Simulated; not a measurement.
**InGaAs2: convergence and cost**

Aim, for InGaAs2: sweep the SCF method.

Method: DFT PBE, scalar-relativistic, plane waves, PAW.

2 further runs of the same task are left out: 1 that didn't finish, 1 set aside as unsound or not needed.

## Step 1: The system as given

It takes space group R3m (No. 160, trigonal). Conventional cell: a = 4.229 Å, b = 4.229 Å, c = 20.702 Å, α = 90.00°, β = 90.00°, γ = 120.00°. In (site symmetry 3m) has 4 As at 2.62 to 2.68 Å as nearest neighbours. Around Ga (site symmetry 3m) lie 4 As at 2.48 to 2.56 Å. As (site symmetry 3m) is surrounded by 1 Ga at 2.48 Å and 3 In at 2.62 Å. Around As (site symmetry 3m) lie 3 Ga at 2.56 Å and 1 In at 2.68 Å.

Structure file:

```xyz
4
Lattice="2.1144 1.2208 6.9005 -2.1144 1.2208 6.9005 0.0000 -2.4415 6.9005" Properties=species:S:1:pos:R:3 pbc="T T T"
In    0.0000    0.0000   12.9355
Ga    0.0000    0.0000    2.5833
As    0.0000    0.0000    0.0983
As    0.0000    0.0000   10.2598
```

The structure comes from the Materials Project (structure only); it is used as listed.

## Step 2: The base run, which the others are set against

File input.yaml:

```yaml
crystal:
  lattice:
    - [2.1144150349, 1.2207580896, 6.9005105933]
    - [-2.1144150349, 1.2207580896, 6.9005105933]
    - [0.0, -2.4415161791, 6.9005105933]
  atoms:
    - { symbol: In, position: [0.624858, 0.624858, 0.624858] }
    - { symbol: Ga, position: [0.124789, 0.124789, 0.124789] }
    - { symbol: As, position: [0.00475, 0.00475, 0.00475] }
    - { symbol: As, position: [0.495604, 0.495604, 0.495604] }
basis:
  ecutwfc: 420
kpoints:
  mp_grid: { grid: [12, 12, 12] }
hamiltonian:
  xc: pbe
scf:
  occupations: { method: gaussian, width: 0.1 }
output:
  forces: true
  stress: true
  eigenvalues: true
  populations: true
```

Its results, from an earlier run: -4773.5535 eV/atom at zero smearing, pressure -0.09 GPa, largest force 0.058 eV/Å, no gap on the mesh, in 8 SCF cycles and 82 s.

## Step 3: SCF method: broyden

Edit input.yaml of step 2 so:

```diff
@@ -18,2 +18,6 @@
   occupations: { method: gaussian, width: 0.1 }
+  mixing: { algorithm: broyden }
+  max_iter: 120
+  lower_state_search: "off"
+  initial_density: { chi_scale: 0, normalization: atom }
 output:
@@ -22,2 +26 @@
   eigenvalues: true
-  populations: true
```

The run is started by

```bash
$ dft run input.yaml --threads 1 --pin off --max-ram 2560MiB --backend cpu --events-out ev --progress --plain --runs-dir out
```

Log, cut to the lines that bear on the results:

```text
Warning: RAYON_NUM_THREADS=1 ignored (pool sized by the plan → 1); use --threads N
[...]
Pseudopotentials: kind: paw
Pseudopotential: In, paw, valence charge 13, recommended cutoff 420 eV (normal), In.paw
Pseudopotential: Ga, paw, valence charge 13, recommended cutoff 420 eV (normal), Ga.paw
Pseudopotential: As, paw, valence charge 15, recommended cutoff 420 eV (normal), As.paw
Functional definition: PBE
[...]
Crystal: 4 atoms, lattice volume = 106.869 Å³
Basis set: ecut = 420 eV, 2093 PW (Γ), FFT grids on a1−a3, a2−a3, a3, exchange–correlation on 60×60×100 points (8 copies of the dense FFT grid, shifted against one another)
Bands: 34, of which v1, the nominal top of the filled ones, is band 28 counted from 1 (27 counted from 0)
Symmetry: 6 space group operations
Space group: R3m (ITA 160), of the structure as read, at distance tolerance 4.7e-5 Å
k-points: 189 of 1728 (time reversal used)
[...]
SCF iter   1: F=—  HF=-19094.598019 eV  |F-HF|=—  |Δ(HF+E_count)|=         —  Δρ=3.23e-2  dr2=1.60e0  ethr=3.10e-3  ⟨swp⟩=5.9  Hψ=26280  notcnv=0
[...]
SCF iter  10: F=-19094.214083 eV  HF=-19094.214083 eV  |F-HF|=5.45e-8  |Δ(HF+E_count)|=   3.68e-7  Δρ=4.80e-6  dr2=1.87e-8  ethr=1.79e-10  ⟨swp⟩=8.1  Hψ=26622  notcnv=0
[...]
SCF converged after 10 iterations
Stability not checked: this state was not tested for a lower state beside it, because the mixer in use, unlike msr1, does not test its closes by its own steps (another_mixer; see scf.mixing.algorithm and scf.lower_state_search)
Free energy (F): -19094.214083 eV
[...]
E sigma→0 (E₀):  -19094.213954 eV
Entropy (-TS):   -0.000259 eV (-0.065 meV/atom)
Fermi energy:    7.316204 eV
[...]
--- Forces (eV/Å), atoms counted from 1 ---
  atom   1  In     0.00000000    -0.00000000    -0.04696045
  atom   2  Ga     0.00000000     0.00000000     0.01839072
  atom   3  As     0.00000000     0.00000000     0.05766588
  atom   4  As     0.00000000    -0.00000000    -0.02910256
[...]
--- Stress (GPa, compression-positive) ---
       -0.163483       0.000000       0.000000
        0.000000      -0.163483       0.000000
        0.000000       0.000000       0.048659
  P = ⅓ Tr σ = -0.0928 GPa (-0.928 kbar)
--- Band table (eV; the first three rows and the last of 189) ---
[...]
```

Wall time 76 s (1 thread of Arm Neoverse V1, shared host); peak memory 0.7 GiB.

Result: -4773.5535 eV/atom at zero smearing, pressure -0.09 GPa, largest force 0.058 eV/Å and no gap on the mesh.

## Step 4: SCF method: msr1

Edit input.yaml of step 3 so:

```diff
@@ -18,3 +18,3 @@
   occupations: { method: gaussian, width: 0.1 }
-  mixing: { algorithm: broyden }
+  mixing: { algorithm: msr1 }
   max_iter: 120
```

The run is started by

```bash
$ dft run input.yaml --threads 1 --pin off --max-ram 2560MiB --backend cpu --events-out ev --progress --plain --runs-dir out
```

Log, cut to the lines that bear on the results:

```text
Warning: RAYON_NUM_THREADS=1 ignored (pool sized by the plan → 1); use --threads N
[...]
Pseudopotentials: kind: paw
Pseudopotential: In, paw, valence charge 13, recommended cutoff 420 eV (normal), In.paw
Pseudopotential: Ga, paw, valence charge 13, recommended cutoff 420 eV (normal), Ga.paw
Pseudopotential: As, paw, valence charge 15, recommended cutoff 420 eV (normal), As.paw
Functional definition: PBE
[...]
Crystal: 4 atoms, lattice volume = 106.869 Å³
Basis set: ecut = 420 eV, 2093 PW (Γ), FFT grids on a1−a3, a2−a3, a3, exchange–correlation on 60×60×100 points (8 copies of the dense FFT grid, shifted against one another)
Bands: 34, of which v1, the nominal top of the filled ones, is band 28 counted from 1 (27 counted from 0)
Symmetry: 6 space group operations
Space group: R3m (ITA 160), of the structure as read, at distance tolerance 4.7e-5 Å
k-points: 189 of 1728 (time reversal used)
[...]
SCF iter   1: F=—  HF=-19094.598019 eV  |F-HF|=—  |Δ(HF+E_count)|=         —  Δρ=3.23e-2  dr2=1.60e0  ethr=3.10e-3  ⟨swp⟩=5.9  Hψ=26280  notcnv=0
[...]
SCF iter   9: F=-19094.214083 eV  HF=-19094.214083 eV  |F-HF|=2.79e-8  |Δ(HF+E_count)|=   1.27e-6  Δρ=6.14e-6  dr2=6.33e-8  ethr=1.79e-10  ⟨swp⟩=9.1  Hψ=29006  notcnv=0
[...]
SCF converged after 9 iterations
Free energy (F): -19094.214083 eV
[...]
E sigma→0 (E₀):  -19094.213954 eV
Entropy (-TS):   -0.000259 eV (-0.065 meV/atom)
Fermi energy:    7.316170 eV
[...]
--- Forces (eV/Å), atoms counted from 1 ---
  atom   1  In     0.00000000    -0.00000000    -0.04696840
  atom   2  Ga     0.00000000     0.00000000     0.01841887
  atom   3  As     0.00000000     0.00000000     0.05773890
  atom   4  As     0.00000000    -0.00000000    -0.02917446
[...]
--- Stress (GPa, compression-positive) ---
       -0.163453       0.000000       0.000000
        0.000000      -0.163453       0.000000
        0.000000       0.000000       0.048764
  P = ⅓ Tr σ = -0.0927 GPa (-0.927 kbar)
--- Band table (eV; the first three rows and the last of 189) ---
[...]
```

It took 74 s on 1 thread of Arm Neoverse V1, shared host; peak memory 0.7 GiB.

This run gives -4773.5535 eV/atom at zero smearing, pressure -0.09 GPa, largest force 0.058 eV/Å and no gap on the mesh.

## Step 5: SCF method set to direct-min

Edit input.yaml of step 4 so:

```diff
@@ -18,6 +18,3 @@
   occupations: { method: gaussian, width: 0.1 }
-  mixing: { algorithm: msr1 }
-  max_iter: 120
-  lower_state_search: "off"
-  initial_density: { chi_scale: 0, normalization: atom }
+  algorithm: direct_min
 output:
```

The run is started by

```bash
$ dft run input.yaml --threads 1 --pin off --max-ram 2560MiB --backend cpu --events-out ev --progress --plain --runs-dir out
```

Log, cut to the lines that bear on the results:

```text
Warning: RAYON_NUM_THREADS=1 ignored (pool sized by the plan → 1); use --threads N
[...]
Pseudopotentials: kind: paw
Pseudopotential: In, paw, valence charge 13, recommended cutoff 420 eV (normal), In.paw
Pseudopotential: Ga, paw, valence charge 13, recommended cutoff 420 eV (normal), Ga.paw
Pseudopotential: As, paw, valence charge 15, recommended cutoff 420 eV (normal), As.paw
Functional definition: PBE
[...]
Crystal: 4 atoms, lattice volume = 106.869 Å³
Basis set: ecut = 420 eV, 2093 PW (Γ), FFT grids on a1−a3, a2−a3, a3, exchange–correlation on 60×60×100 points (8 copies of the dense FFT grid, shifted against one another)
Bands: 34, of which v1, the nominal top of the filled ones, is band 28 counted from 1 (27 counted from 0)
Symmetry: 6 space group operations
Space group: R3m (ITA 160), of the structure as read, at distance tolerance 4.7e-5 Å
k-points: 189 of 1728 (time reversal used)
[...]
SCF converged after 6 iterations
Stability not checked: this state was not tested for a lower state beside it, because a direct minimisation reached the state, and no test of it is asked (direct_minimisation; see scf.lower_state_search)
Free energy (F): -19094.214083 eV
[...]
E sigma→0 (E₀):  -19094.213954 eV
Entropy (-TS):   -0.000259 eV (-0.065 meV/atom)
Fermi energy:    7.316184 eV
[...]
--- Forces (eV/Å), atoms counted from 1 ---
  atom   1  In     0.00000000    -0.00000000    -0.04693430
  atom   2  Ga     0.00000000     0.00000000     0.01834036
  atom   3  As     0.00000000     0.00000000     0.05767458
  atom   4  As     0.00000000    -0.00000000    -0.02906196
[...]
--- Stress (GPa, compression-positive) ---
       -0.163581       0.000000       0.000000
        0.000000      -0.163581       0.000000
        0.000000       0.000000       0.048505
  P = ⅓ Tr σ = -0.0929 GPa (-0.929 kbar)
--- Band table (eV; the first three rows and the last of 189) ---
[...]
```

Run time: 3.1 min. Hardware: 1 thread of Arm Neoverse V1, shared host; peak memory 1.4 GiB.

This run gives -4773.5535 eV/atom at zero smearing, pressure -0.09 GPa, largest force 0.058 eV/Å and no gap on the mesh.

## Step 6: SCF method: davidson

Edit input.yaml of step 5 so:

```diff
@@ -18,3 +18,3 @@
   occupations: { method: gaussian, width: 0.1 }
-  algorithm: direct_min
+  eigensolver: { kind: davidson }
 output:
```

The run is started by

```bash
$ dft run input.yaml --threads 1 --pin off --max-ram 2560MiB --backend cpu --events-out ev --progress --plain --runs-dir out
```

Log, cut to the lines that bear on the results:

```text
Warning: RAYON_NUM_THREADS=1 ignored (pool sized by the plan → 1); use --threads N
[...]
Pseudopotentials: kind: paw
Pseudopotential: In, paw, valence charge 13, recommended cutoff 420 eV (normal), In.paw
Pseudopotential: Ga, paw, valence charge 13, recommended cutoff 420 eV (normal), Ga.paw
Pseudopotential: As, paw, valence charge 15, recommended cutoff 420 eV (normal), As.paw
Functional definition: PBE
[...]
Crystal: 4 atoms, lattice volume = 106.869 Å³
Basis set: ecut = 420 eV, 2093 PW (Γ), FFT grids on a1−a3, a2−a3, a3, exchange–correlation on 60×60×100 points (8 copies of the dense FFT grid, shifted against one another)
Bands: 34, of which v1, the nominal top of the filled ones, is band 28 counted from 1 (27 counted from 0)
Symmetry: 6 space group operations
Space group: R3m (ITA 160), of the structure as read, at distance tolerance 4.7e-5 Å
k-points: 189 of 1728 (time reversal used)
[...]
SCF iter   1: F=—  HF=-19094.217162 eV  |F-HF|=—  |Δ(HF+E_count)|=         —  Δρ=2.19e-3  dr2=1.44e-2  ethr=1.77e-3  ⟨swp⟩=6.9  Hψ=25622  notcnv=0
[...]
SCF iter   8: F=-19094.214083 eV  HF=-19094.214083 eV  |F-HF|=1.17e-8  |Δ(HF+E_count)|=   3.49e-7  Δρ=3.05e-6  dr2=1.16e-8  ethr=2.64e-10  ⟨swp⟩=4.0  Hψ=15248  notcnv=0
[...]
SCF converged after 8 iterations
Free energy (F): -19094.214083 eV
[...]
E sigma→0 (E₀):  -19094.213954 eV
Entropy (-TS):   -0.000259 eV (-0.065 meV/atom)
Fermi energy:    7.316212 eV
[...]
--- Forces (eV/Å), atoms counted from 1 ---
  atom   1  In     0.00000000    -0.00000000    -0.04696484
  atom   2  Ga     0.00000000     0.00000000     0.01835995
  atom   3  As     0.00000000     0.00000000     0.05765650
  atom   4  As     0.00000000    -0.00000000    -0.02908507
[...]
--- Stress (GPa, compression-positive) ---
       -0.163644       0.000000       0.000000
        0.000000      -0.163644       0.000000
        0.000000       0.000000       0.048428
  P = ⅓ Tr σ = -0.0930 GPa (-0.930 kbar)
--- Band table (eV; the first three rows and the last of 189) ---
[...]
```

Run time: 2 min. Hardware: 1 thread of Arm Neoverse V1, shared host; peak memory 0.58 GiB.

This run gives -4773.5535 eV/atom at zero smearing, pressure -0.09 GPa, largest force 0.058 eV/Å and no gap on the mesh.

## Step 7: The sweep of the SCF method side by side

Broyden and MSR1 are mixers and start from plain atomic densities here; direct minimisation and the Davidson eigensolver start from the program's default start, so the two pairs are not like for like.

| SCF method | converged | SCF cycles | energy above the lowest (meV/atom) | CPU time |
| --- | --- | --- | --- | --- |
| broyden | yes | 10 | 0.00 | 76 s |
| msr1 | yes | 9 | 0.00 | 74 s |
| direct-min | yes | 6 | 0.00 | 3.2 min |
| davidson | yes | 8 | 0.00 | 2 min |

CPU times come from a shared host, so they are rough.

Residual dr2 (eV) at cycles 1, 3, 5 and 9:

| SCF method | 1 | 3 | 5 | 9 |
| --- | --- | --- | --- | --- |
| broyden | 1.6e+00 | 4.1e-02 | 1.3e-03 | 1.6e-07 |
| msr1 | 1.6e+00 | 3.4e-02 | 8.9e-04 | 6.3e-08 |
| direct-min | 1.4e-02 | 2.0e-04 | 4.0e-07 | done |
| davidson | 1.4e-02 | 2.4e-04 | 9.7e-06 | done |

## Step 8: What came out

| quantity | value |
| --- | --- |
| fewest cycles, SCF method | 6 with direct-min |

What this shows: For the SCF method, the fewest cycles, 6, come with direct-min; the most, 10, with broyden. Cycles differ in cost: the least time, 74 s, goes to msr1, and the two pairs had different starts. All converged runs end on the same energy: here the setting changes the path, not the answer.
